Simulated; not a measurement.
**CH4FNOSi: a spread of methods and bases**

How do the results and run time of CH4FNOSi respond when the settings are drawn wide?

The runs use an electronic-structure code, Gaussian basis; the settings change from run to run.

## Step 1: The geometry

The geometry comes from an earlier relaxation with PBE0-D4 in a triple-zeta def2 set; it is a stationary point, not always the lowest conformer.

SMILES `C=N[SiH](O)F`, 9 atoms, charge 0, spin multiplicity 1.

Atoms are counted from 1 here; the program's logs count them from 0.

Bond lengths: C1–N2 1.258 Å, C1–H6 1.100 Å, C1–H7 1.096 Å, N2–Si3 1.724 Å, Si3–O4 1.626 Å, Si3–F5 1.596 Å, Si3–H8 1.472 Å, O4–H9 0.958 Å. Angles: N2–C1–H6 124.1°, N2–C1–H7 120.3°, H6–C1–H7 115.7°, C1–N2–Si3 126.5°, N2–Si3–O4 108.6°, N2–Si3–F5 112.0°, N2–Si3–H8 110.0°, O4–Si3–F5 107.9°, O4–Si3–H8 111.6°, F5–Si3–H8 106.7°, Si3–O4–H9 117.1°.

## Step 2: wB97X/pcseg-2

Set apart from the defaults: finite nuclei, a point charge of -1.00 e beside it.

Input file in.yaml:

```yaml
crystal:
  periodic: [false, false, false]
  atoms:
    - {symbol: C, position_ang: [-0.237758, 1.420475, 0.914496]}
    - {symbol: N, position_ang: [0.477267, 0.440109, 0.581370]}
    - {symbol: Si, position_ang: [0.236250, -0.588747, -0.781133]}
    - {symbol: O, position_ang: [0.184320, -2.130216, -0.265108]}
    - {symbol: F, position_ang: [-1.137037, -0.275103, -1.530562]}
    - {symbol: H, position_ang: [-1.128726, 1.749570, 0.360486]}
    - {symbol: H, position_ang: [0.010355, 2.007650, 1.806508]}
    - {symbol: H, position_ang: [1.312145, -0.383282, -1.764249]}
    - {symbol: H, position_ang: [0.371784, -2.286756, 0.661192]}
basis:
  gaussian: {orbitals: pcseg-2, nuclear_model: gaussian, point_charges: [{charge: -1.00, position_ang: [4.051, -0.496, 0.869]}]}
hamiltonian: {xc: {name: wB97X}}
output: {forces: true}
```

Run with:

```bash
$ dft run in.yaml --threads 2 --pin off --events-out ev --progress --plain --max-ram 4352MiB
```

The program printed (excerpt; [...] marks lines left out):

```text
Functional definition: wB97X
  name "wB97X"
  cite "Chai & Head-Gordon, J. Chem. Phys. 128, 084106 (2008) doi:10.1063/1.2834918"
  cite "Becke, J. Chem. Phys. 107, 8554 (1997) doi:10.1063/1.475007"
[...]
  # The coefficients of nought are those of the uniform gas.
[...]
      + exact_x_lr(omega)
[...]
      + integral(e_c_pw_opposite_spin*poly(b97_u_opposite, 1, cos1, cos2, cos3, cos4))
1087 factors; their error is unknown
255 factors; integrals over basis functions are off by at most 1.0e-5 eV
[...]
mean field -15238.39875883 eV, -560.0008254293 hartree, gradient 7.7e-5 eV, S^2 0.000000; 0 other end points of the search recorded, 0 dependent functions left out
[...]
reference -15238.39871909 eV, -560.0008239690 hartree; 24, 24 occupied and 186, 186 virtual orbitals, 1087 factors
Total energy: -15238.39871909 eV, -560.0008239690 hartree
Atom 0 at    -0.237758     1.420475     0.914496 Å, force     0.240798    -0.263965    -0.075913 eV/Å
Atom 1 at     0.477267     0.440109     0.581370 Å, force    -0.644503     0.267740     0.077363 eV/Å
Atom 2 at     0.236250    -0.588747    -0.781133 Å, force     1.361076    -0.000886     0.358536 eV/Å
Atom 3 at     0.184320    -2.130216    -0.265108 Å, force    -0.396964    -0.084979     0.151382 eV/Å
Atom 4 at    -1.137037    -0.275103    -1.530562 Å, force    -0.498666     0.064066    -0.187264 eV/Å
Atom 5 at    -1.128726     1.749570     0.360486 Å, force    -0.011791     0.057332    -0.032604 eV/Å
Atom 6 at     0.010355     2.007650     1.806508 Å, force    -0.004184    -0.047185    -0.036704 eV/Å
Atom 7 at     1.312145    -0.383282    -1.764249 Å, force    -0.225097    -0.010322    -0.012131 eV/Å
Atom 8 at     0.371784    -2.286756     0.661192 Å, force     0.225175     0.079328    -0.197648 eV/Å
Dipole moment:     0.293967     0.220621     0.431509 e Å
```

It took 14 s on 2 threads of Intel Xeon Platinum 8259CL at 2.50GHz, shared host; peak memory 0.57 GiB.

Largest force 1.408 eV/Å, dipole 2.72 D.

## Step 3: rPW86-PBE/6-31++G**

Options: D4 dispersion.

Changes to in.yaml since step 2:

```diff
@@ -13,4 +13,3 @@
 basis:
-  gaussian: {orbitals: pcseg-2, nuclear_model: gaussian, point_charges: [{charge: -1.00, position_ang: [4.051, -0.496, 0.869]}]}
-hamiltonian: {xc: {name: wB97X}}
-output: {forces: true}
+  gaussian: {orbitals: "6-31++G**"}
+hamiltonian: {xc: {name: rPW86-PBE}, dispersion: d4}
```

The command is unchanged.

The program printed:

```text
Functional definition: rPW86-PBE
  name "rPW86-PBE"
  cite "Murray, Lee & Langreth, J. Chem. Theory Comput. 5, 2754 (2009) doi:10.1021/ct900365q"
  cite "Perdew, Burke & Ernzerhof, Phys. Rev. Lett. 77, 3865 (1996) doi:10.1103/PhysRevLett.77.3865"
  parent pbe
  exchange = rpw86_x
  correlation = pbe_c
1179 factors; their error is unknown
mean field evaluation 1: about -15242.2209 eV, gradient 9.1e1 eV
mean field evaluation 2: about -15181.7707 eV, gradient 1.8e2 eV
mean field evaluation 4: about -15256.5008 eV, gradient 2.6e1 eV
mean field evaluation 8: about -15257.8968 eV, gradient 2.5e-1 eV
mean field evaluation 16: about -15257.8433 eV, gradient 5.0e-4 eV
mean field -15257.84331157 eV, -560.7153995625 hartree, gradient 1.9e-5 eV, S^2 0.000000; 0 other end points of the search recorded, 0 dependent functions left out
reference -15257.84349419 eV, -560.7154062735 hartree; 24, 24 occupied and 99, 99 virtual orbitals, 1179 factors
Total energy: -15258.04349601 eV, -560.7227562050 hartree
```

Run time: 6 s. Hardware: 2 threads of Intel Xeon Platinum 8259CL at 2.50GHz, shared host.

## Step 4: wB97M-V/x2c-TZVPPall

This run has atoms shaken by 0.15 Å.

Input file in.yaml:

```yaml
crystal:
  periodic: [false, false, false]
  atoms:
    - {symbol: C, position_ang: [-0.280539, 1.376862, 0.976193]}
    - {symbol: N, position_ang: [0.275926, 0.145856, 0.562992]}
    - {symbol: Si, position_ang: [0.385699, -0.391469, -0.618636]}
    - {symbol: O, position_ang: [0.126793, -2.152506, -0.216823]}
    - {symbol: F, position_ang: [-0.985995, -0.475659, -1.579198]}
    - {symbol: H, position_ang: [-0.977282, 1.700201, 0.448777]}
    - {symbol: H, position_ang: [0.346413, 2.015217, 1.693452]}
    - {symbol: H, position_ang: [1.210477, -0.316148, -1.622426]}
    - {symbol: H, position_ang: [0.313181, -2.632800, 0.598235]}
basis:
  gaussian: {orbitals: x2c-TZVPPall}
hamiltonian: {xc: {name: wB97M-V}}
```

The command is unchanged.

The program printed (excerpt; [...] marks lines left out):

```text
Functional definition: wB97M-V
  name "wB97M-V"
  cite "Mardirossian & Head-Gordon, J. Chem. Phys. 144, 214110 (2016) doi:10.1063/1.4952647"
  cite "Becke, J. Chem. Phys. 107, 8554 (1997) doi:10.1063/1.475007"
  cite "Vydrov & Van Voorhis, J. Chem. Phys. 133, 244103 (2010) doi:10.1063/1.3521275"
  # Of w^i u^j: cxij and so on, Table III.
[...]
  gx(w, u) = 1 - cx + cx01*u + cx10*w
  gss(w, u) = css00 + css04*u^4 + css10*w + css20*w^2 + css43*w^4*u^3
  gos(w, u) = cos00 + cos10*w + (cos20 + cos21*u)*w^2 + (cos60 + cos61*u)*w^6
[...]
      + integral(e_c_pw_mod_opposite_spin*gos(b97_w_opposite, b97_u_opposite)) + vv10(b, c)
1180 factors; their error is unknown
259 factors; integrals over basis functions are off by at most 1.0e-5 eV
[...]
mean field -15250.98266529 eV, -560.4632754620 hartree, gradient 6.0e-5 eV, S^2 0.000000; 0 other end points of the search recorded, 0 dependent functions left out
reference -15250.98271061 eV, -560.4632771274 hartree; 24, 24 occupied and 198, 198 virtual orbitals, 1180 factors
Total energy: -15250.98271061 eV, -560.4632771274 hartree
Relativity: scalar
```

Wall time 15 s (2 threads of Intel Xeon Platinum 8259CL at 2.50GHz, shared host); peak memory 0.54 GiB.

## Step 5: PBE0-DH/def2-TZVPP

Set apart from the defaults: atoms shaken by 0.03 Å, finite nuclei, the search for lower states set to light.

Input file in.yaml:

```yaml
crystal:
  periodic: [false, false, false]
  atoms:
    - {symbol: C, position_ang: [-0.199516, 1.401391, 0.952902]}
    - {symbol: N, position_ang: [0.474103, 0.504093, 0.595877]}
    - {symbol: Si, position_ang: [0.263137, -0.595302, -0.782662]}
    - {symbol: O, position_ang: [0.197711, -2.101198, -0.233709]}
    - {symbol: F, position_ang: [-1.170234, -0.281241, -1.523301]}
    - {symbol: H, position_ang: [-1.161898, 1.729869, 0.341958]}
    - {symbol: H, position_ang: [0.035626, 1.976573, 1.811731]}
    - {symbol: H, position_ang: [1.308410, -0.376130, -1.725739]}
    - {symbol: H, position_ang: [0.404074, -2.272175, 0.676756]}
basis:
  gaussian: {orbitals: def2-TZVPP, nuclear_model: gaussian}
hamiltonian: {xc: {name: PBE0-DH}}
scf: {lower_state_search: light}
```

Same command.

The program printed (excerpt; [...] marks lines left out):

```text
Functional definition: PBE0-DH
  name "PBE0-DH"
  cite "Brémond & Adamo, J. Chem. Phys. 135, 024106 (2011) doi:10.1063/1.3604569"
  cite "Perdew, Burke & Ernzerhof, Phys. Rev. Lett. 77, 3865 (1996) doi:10.1103/PhysRevLett.77.3865"
[...]
1345 factors; integrals over basis functions are off by at most 1.0e-3 eV
[...]
mean field -15224.07186362 eV, -559.4743217416 hartree, gradient 4.8e-6 eV, S^2 0.000000; 0 other end points of the search recorded, 0 dependent functions left out
9 core orbitals not correlated: weight in the atoms' cores, before any rotation towards them, 1.000 or more for the frozen orbitals, at most 0.000 for the correlated occupied ones
reference -15224.07188324 eV, -559.4743224626 hartree; 15, 15 occupied and 198, 198 virtual orbitals, 1345 factors
second order -31.55806626 eV of doubles, -0.00000000 eV of singles
Total energy: -15228.01664152 eV, -559.6192896556 hartree
```

Wall time 12 s (2 threads of Intel Xeon Platinum 8259CL at 2.50GHz, shared host); peak memory 0.53 GiB.

## Step 6: PBE0-DH/def2-mTZVPP

This run has density fitting with cc-pVTZ-jkfit.

Input file in.yaml:

```yaml
crystal:
  periodic: [false, false, false]
  atoms:
    - {symbol: C, position_ang: [-0.237758, 1.420475, 0.914496]}
    - {symbol: N, position_ang: [0.477267, 0.440109, 0.581370]}
    - {symbol: Si, position_ang: [0.236250, -0.588747, -0.781133]}
    - {symbol: O, position_ang: [0.184320, -2.130216, -0.265108]}
    - {symbol: F, position_ang: [-1.137037, -0.275103, -1.530562]}
    - {symbol: H, position_ang: [-1.128726, 1.749570, 0.360486]}
    - {symbol: H, position_ang: [0.010355, 2.007650, 1.806508]}
    - {symbol: H, position_ang: [1.312145, -0.383282, -1.764249]}
    - {symbol: H, position_ang: [0.371784, -2.286756, 0.661192]}
basis:
  gaussian: {orbitals: def2-mTZVPP, fitting: {mean_field: cc-pVTZ-jkfit}}
hamiltonian: {xc: {name: PBE0-DH}}
output: {forces: true}
```

The command is unchanged.

The program printed (excerpt; [...] marks lines left out):

```text
Functional definition: PBE0-DH
  name "PBE0-DH"
  cite "Brémond & Adamo, J. Chem. Phys. 135, 024106 (2011) doi:10.1063/1.3604569"
  cite "Perdew, Burke & Ernzerhof, Phys. Rev. Lett. 77, 3865 (1996) doi:10.1103/PhysRevLett.77.3865"
[...]
557 factors; integrals over basis functions are off by at most 2.3e-1 eV
[...]
mean field -15223.98947300 eV, -559.4712939419 hartree, gradient 2.6e-6 eV, S^2 0.000000; 0 other end points of the search recorded, 0 dependent functions left out
9 core orbitals not correlated: weight in the atoms' cores, before any rotation towards them, 1.000 or more for the frozen orbitals, at most 0.000 for the correlated occupied ones
reference -15223.98948974 eV, -559.4712945572 hartree; 15, 15 occupied and 114, 114 virtual orbitals, 557 factors
second order -27.90279989 eV of doubles, -0.00000000 eV of singles
[...]
Total energy: -15227.47733972 eV, -559.5994706800 hartree
Atom 0 at    -0.237758     1.420475     0.914496 Å, force    -0.075400     0.073314     0.001315 eV/Å
Atom 1 at     0.477267     0.440109     0.581370 Å, force    -0.029372     0.039897     0.042881 eV/Å
Atom 2 at     0.236250    -0.588747    -0.781133 Å, force     0.131742     0.073962    -0.108517 eV/Å
Atom 3 at     0.184320    -2.130216    -0.265108 Å, force     0.027486    -0.017702     0.159648 eV/Å
Atom 4 at    -1.137037    -0.275103    -1.530562 Å, force    -0.009131    -0.002580     0.022732 eV/Å
Atom 5 at    -1.128726     1.749570     0.360486 Å, force     0.126264    -0.061229     0.068513 eV/Å
Atom 6 at     0.010355     2.007650     1.806508 Å, force    -0.023011    -0.092632    -0.128107 eV/Å
Atom 7 at     1.312145    -0.383282    -1.764249 Å, force    -0.106938    -0.026346     0.090528 eV/Å
Atom 8 at     0.371784    -2.286756     0.661192 Å, force    -0.041641     0.013315    -0.148994 eV/Å
Dipole moment:     0.025610     0.280251     0.381985 e Å
```

Run time: 11 s. Hardware: 2 threads of Intel Xeon Platinum 8259CL at 2.50GHz, shared host; peak memory 0.26 GiB.

Largest force 0.186 eV/Å, dipole 2.28 D.

## Step 7: r2SCAN50/ANO-RCC-VTZP

Changes to in.yaml since step 6:

```diff
@@ -13,4 +13,3 @@
 basis:
-  gaussian: {orbitals: def2-mTZVPP, fitting: {mean_field: cc-pVTZ-jkfit}}
-hamiltonian: {xc: {name: PBE0-DH}}
-output: {forces: true}
+  gaussian: {orbitals: ANO-RCC-VTZP}
+hamiltonian: {xc: {name: r2SCAN50}}
```

The command is unchanged.

The program printed (excerpt; [...] marks lines left out):

```text
Functional definition: r2SCAN50
  name "r2SCAN50"
  cite "Bursch, Neugebauer, Ehlert & Grimme, J. Chem. Phys. 156, 134105 (2022) doi:10.1063/5.0086040"
  cite "Furness, Kaplan, Ning, Perdew & Sun, J. Phys. Chem. Lett. 11, 8208 (2020) doi:10.1021/acs.jpclett.0c02405"
  cite "Furness, Kaplan, Ning, Perdew & Sun, J. Phys. Chem. Lett. 11, 9248 (2020) doi:10.1021/acs.jpclett.0c03077"
  parent r2scan
[...]
1653 factors; their error is unknown
[...]
mean field -15255.62400423 eV, -560.6338415220 hartree, gradient 2.5e-5 eV, S^2 0.000000; 0 other end points of the search recorded, 0 dependent functions left out
reference -15255.62401661 eV, -560.6338419772 hartree; 24, 24 occupied and 186, 186 virtual orbitals, 1653 factors
Total energy: -15255.62401661 eV, -560.6338419772 hartree
Relativity: scalar
```

Run time: 17 s. Hardware: 2 threads of Intel Xeon Platinum 8259CL at 2.50GHz, shared host; peak memory 0.51 GiB.

## Step 8: r2SCAN/6-31G*

This run has unrestricted orbitals, atoms shaken by 0.08 Å, finite nuclei, D4 dispersion, the search for lower states set to full.

Input file in.yaml:

```yaml
crystal:
  periodic: [false, false, false]
  atoms:
    - {symbol: C, position_ang: [-0.175678, 1.315041, 0.865600]}
    - {symbol: N, position_ang: [0.533057, 0.445348, 0.493512]}
    - {symbol: Si, position_ang: [0.237280, -0.678948, -0.716438]}
    - {symbol: O, position_ang: [0.321691, -2.093925, -0.277011]}
    - {symbol: F, position_ang: [-1.195594, -0.089210, -1.440106]}
    - {symbol: H, position_ang: [-1.039403, 1.553598, 0.342898]}
    - {symbol: H, position_ang: [-0.032680, 2.115374, 1.772490]}
    - {symbol: H, position_ang: [1.146534, -0.391288, -1.772650]}
    - {symbol: H, position_ang: [0.440216, -2.292417, 0.602547]}
basis:
  gaussian: {orbitals: "6-31G*", nuclear_model: gaussian}
magnetization: {spin_polarized: true, initial_magnetization: 0}
hamiltonian: {xc: {name: r2SCAN}, dispersion: d4}
scf: {lower_state_search: full}
```

The command is unchanged.

The program printed:

```text
Functional definition: r2SCAN
  name "r2SCAN"
  cite "Furness, Kaplan, Ning, Perdew & Sun, J. Phys. Chem. Lett. 11, 8208 (2020) doi:10.1021/acs.jpclett.0c02405"
  cite "Furness, Kaplan, Ning, Perdew & Sun, J. Phys. Chem. Lett. 11, 9248 (2020) doi:10.1021/acs.jpclett.0c03077"
  parent r2scan
  parameter k0 = 0.174
  parameter k1 = 0.065
  parameter a1 = 4.9479
  exchange = r2scan_x(k0 = k0, k1 = k1, a1 = a1)
  correlation = r2scan_c
988 factors; their error is unknown
mean field evaluation 1: about -15219.9403 eV, gradient 5.2e1 eV
mean field evaluation 2: about -15205.8303 eV, gradient 7.8e1 eV
mean field evaluation 4: about -15229.5621 eV, gradient 5.1e0 eV
mean field evaluation 8: about -15229.5961 eV, gradient 1.9e-1 eV
mean field evaluation 16: about -15229.5962 eV, gradient 5.8e-6 eV
mean field -15229.59618660 eV, -559.6773368666 hartree, gradient 5.9e-6 eV, S^2 0.000000; 0 other end points of the search recorded, 0 dependent functions left out
reference -15229.59619750 eV, -559.6773372671 hartree; 24, 24 occupied and 63, 63 virtual orbitals, 988 factors
Total energy: -15229.63858966 eV, -559.6788951502 hartree
```

Wall time 6 s (2 threads of Intel Xeon Platinum 8259CL at 2.50GHz, shared host).

⟨S²⟩ 0.000.

## Step 9: B3LYP5/cc-pVDZ

This run has multiplicity 3, atoms shaken by 0.08 Å.

Input file in.yaml:

```yaml
crystal:
  periodic: [false, false, false]
  atoms:
    - {symbol: C, position_ang: [-0.297861, 1.512799, 0.994004]}
    - {symbol: N, position_ang: [0.439759, 0.491891, 0.551050]}
    - {symbol: Si, position_ang: [0.264242, -0.642044, -0.802625]}
    - {symbol: O, position_ang: [0.281982, -2.174285, -0.223866]}
    - {symbol: F, position_ang: [-1.187221, -0.244432, -1.666528]}
    - {symbol: H, position_ang: [-1.063804, 1.789143, 0.315464]}
    - {symbol: H, position_ang: [0.166122, 2.051617, 1.785738]}
    - {symbol: H, position_ang: [1.331658, -0.321638, -1.812702]}
    - {symbol: H, position_ang: [0.379191, -2.196305, 0.675579]}
basis:
  gaussian: {orbitals: cc-pVDZ}
magnetization: {spin_polarized: true, initial_magnetization: 2}
hamiltonian: {xc: {name: B3LYP5}}
```

Same command.

The program printed (excerpt; [...] marks lines left out):

```text
Functional definition: B3LYP5
  name "B3LYP5"
  cite "Stephens, Devlin, Chabalowski & Frisch, J. Phys. Chem. 98, 11623 (1994) doi:10.1021/j100096a001"
  cite "Becke, Phys. Rev. A 38, 3098 (1988) doi:10.1103/PhysRevA.38.3098"
  cite "Lee, Yang & Parr, Phys. Rev. B 37, 785 (1988) doi:10.1103/PhysRevB.37.785"
  cite "Vosko, Wilk & Nusair, Can. J. Phys. 58, 1200 (1980) doi:10.1139/p80-159"
[...]
880 factors; integrals over basis functions are off by at most 1.3e-3 eV
[...]
mean field -15228.26124396 eV, -559.6282786293 hartree, gradient 7.0e-5 eV, S^2 2.005538; 2 other end points of the search recorded, 0 dependent functions left out
reference -15228.26147122 eV, -559.6282869809 hartree; 25, 23 occupied and 69, 71 virtual orbitals, 880 factors
Total energy: -15228.26147122 eV, -559.6282869809 hartree
```

Run time: 5 s. Hardware: 2 threads of Intel Xeon Platinum 8259CL at 2.50GHz, shared host; peak memory 0.25 GiB.

⟨S²⟩ 2.006.

## Step 10: SPW92/def2-mTZVP

Options: atoms shaken by 0.03 Å, a point charge of -1.00 e beside it.

Input file in.yaml:

```yaml
crystal:
  periodic: [false, false, false]
  atoms:
    - {symbol: C, position_ang: [-0.169910, 1.410405, 0.907237]}
    - {symbol: N, position_ang: [0.475124, 0.462212, 0.614533]}
    - {symbol: Si, position_ang: [0.226089, -0.572288, -0.818634]}
    - {symbol: O, position_ang: [0.190874, -2.146109, -0.276919]}
    - {symbol: F, position_ang: [-1.147508, -0.307959, -1.532188]}
    - {symbol: H, position_ang: [-1.139699, 1.739163, 0.358324]}
    - {symbol: H, position_ang: [-0.042023, 2.005507, 1.804668]}
    - {symbol: H, position_ang: [1.340795, -0.432215, -1.779991]}
    - {symbol: H, position_ang: [0.347780, -2.286094, 0.707100]}
basis:
  gaussian: {orbitals: def2-mTZVP, point_charges: [{charge: -1.00, position_ang: [4.133, 0.566, 0.219]}]}
hamiltonian: {xc: {name: SPW92}}
output: {forces: true}
```

The command is unchanged.

The program printed (excerpt; [...] marks lines left out):

```text
Functional definition: SPW92
  name "SPW92"
  cite "Dirac, Proc. Camb. Phil. Soc. 26, 376 (1930) doi:10.1017/S0305004100016108"
  cite "Slater, Phys. Rev. 81, 385 (1951) doi:10.1103/PhysRev.81.385"
  cite "Perdew & Wang, Phys. Rev. B 45, 13244 (1992) doi:10.1103/PhysRevB.45.13244"
[...]
1007 factors; their error is unknown
[...]
mean field -15153.26887282 eV, -556.8723598214 hartree, gradient 6.4e-5 eV, S^2 0.000000; 0 other end points of the search recorded, 0 dependent functions left out
[...]
reference -15153.26891094 eV, -556.8723612225 hartree; 24, 24 occupied and 91, 91 virtual orbitals, 1007 factors
Total energy: -15153.26891094 eV, -556.8723612225 hartree
Atom 0 at    -0.169910     1.410405     0.907237 Å, force    -5.130274     4.585629     0.596195 eV/Å
Atom 1 at     0.475124     0.462212     0.614533 Å, force     3.222908    -5.739238    -2.582233 eV/Å
Atom 2 at     0.226089    -0.572288    -0.818634 Å, force     2.353576    -0.542362     2.237948 eV/Å
Atom 3 at     0.190874    -2.146109    -0.276919 Å, force    -0.112135     0.331089     1.091307 eV/Å
Atom 4 at    -1.147508    -0.307959    -1.532188 Å, force    -1.351981     0.365055    -0.669464 eV/Å
Atom 5 at    -1.139699     1.739163     0.358324 Å, force     0.726550     0.042951     0.092880 eV/Å
Atom 6 at    -0.042023     2.005507     1.804668 Å, force     0.581396     0.432256     0.818404 eV/Å
Atom 7 at     1.340795    -0.432215    -1.779991 Å, force    -0.176440     0.151038    -0.119124 eV/Å
Atom 8 at     0.347780    -2.286094     0.707100 Å, force    -0.072274     0.391897    -1.392200 eV/Å
Dipole moment:     0.328856     0.231445     0.289854 e Å
```

Run time: 2 s. Hardware: 2 threads of Intel Xeon Platinum 8259CL at 2.50GHz, shared host.

Largest force 7.071 eV/Å, dipole 2.38 D.

## Step 11: All runs side by side

```tsv
level	charge	multiplicity	geometry	functions	energy (eV)	time
wB97X/pcseg-2	0	1	relaxed, point charge	210	-15238.399	14 s
rPW86-PBE/6-31++G**	0	1	relaxed	123	-15258.043	6 s
wB97M-V/x2c-TZVPPall	0	1	shaken	222	-15250.983	15 s
PBE0-DH/def2-TZVPP	0	1	shaken	222	-15228.017	12 s
PBE0-DH/def2-mTZVPP	0	1	relaxed	138	-15227.477	11 s
r2SCAN50/ANO-RCC-VTZP	0	1	relaxed	210	-15255.624	17 s
r2SCAN/6-31G*	0	1	shaken	87	-15229.639	6 s
B3LYP5/cc-pVDZ	0	3	shaken	94	-15228.261	5 s
SPW92/def2-mTZVP	0	1	shaken, point charge	115	-15153.269	2 s
```

## Step 12: Outcome

```
                                         quantity                        value
                                             runs                            9
                                         quickest        SPW92/def2-mTZVP, 2 s
                                          slowest  r2SCAN50/ANO-RCC-VTZP, 17 s
spread of total energies, same state and geometry                      30.6 eV
```

**Reading.** r2SCAN50/ANO-RCC-VTZP took 8 times as long as SPW92/def2-mTZVP. The jobs differ in tasks and options as well as level. Some of these runs are scalar-relativistic and others not, which shifts the totals of all-electron atoms past neon by eV; core potentials, where a basis has them, take the core out of the total altogether. At the PBE0-D4/def2-TZVP geometry and in the same state, runs without warnings or point charges leave forces up to 0.19 eV/Å (PBE0-DH/def2-mTZVPP).
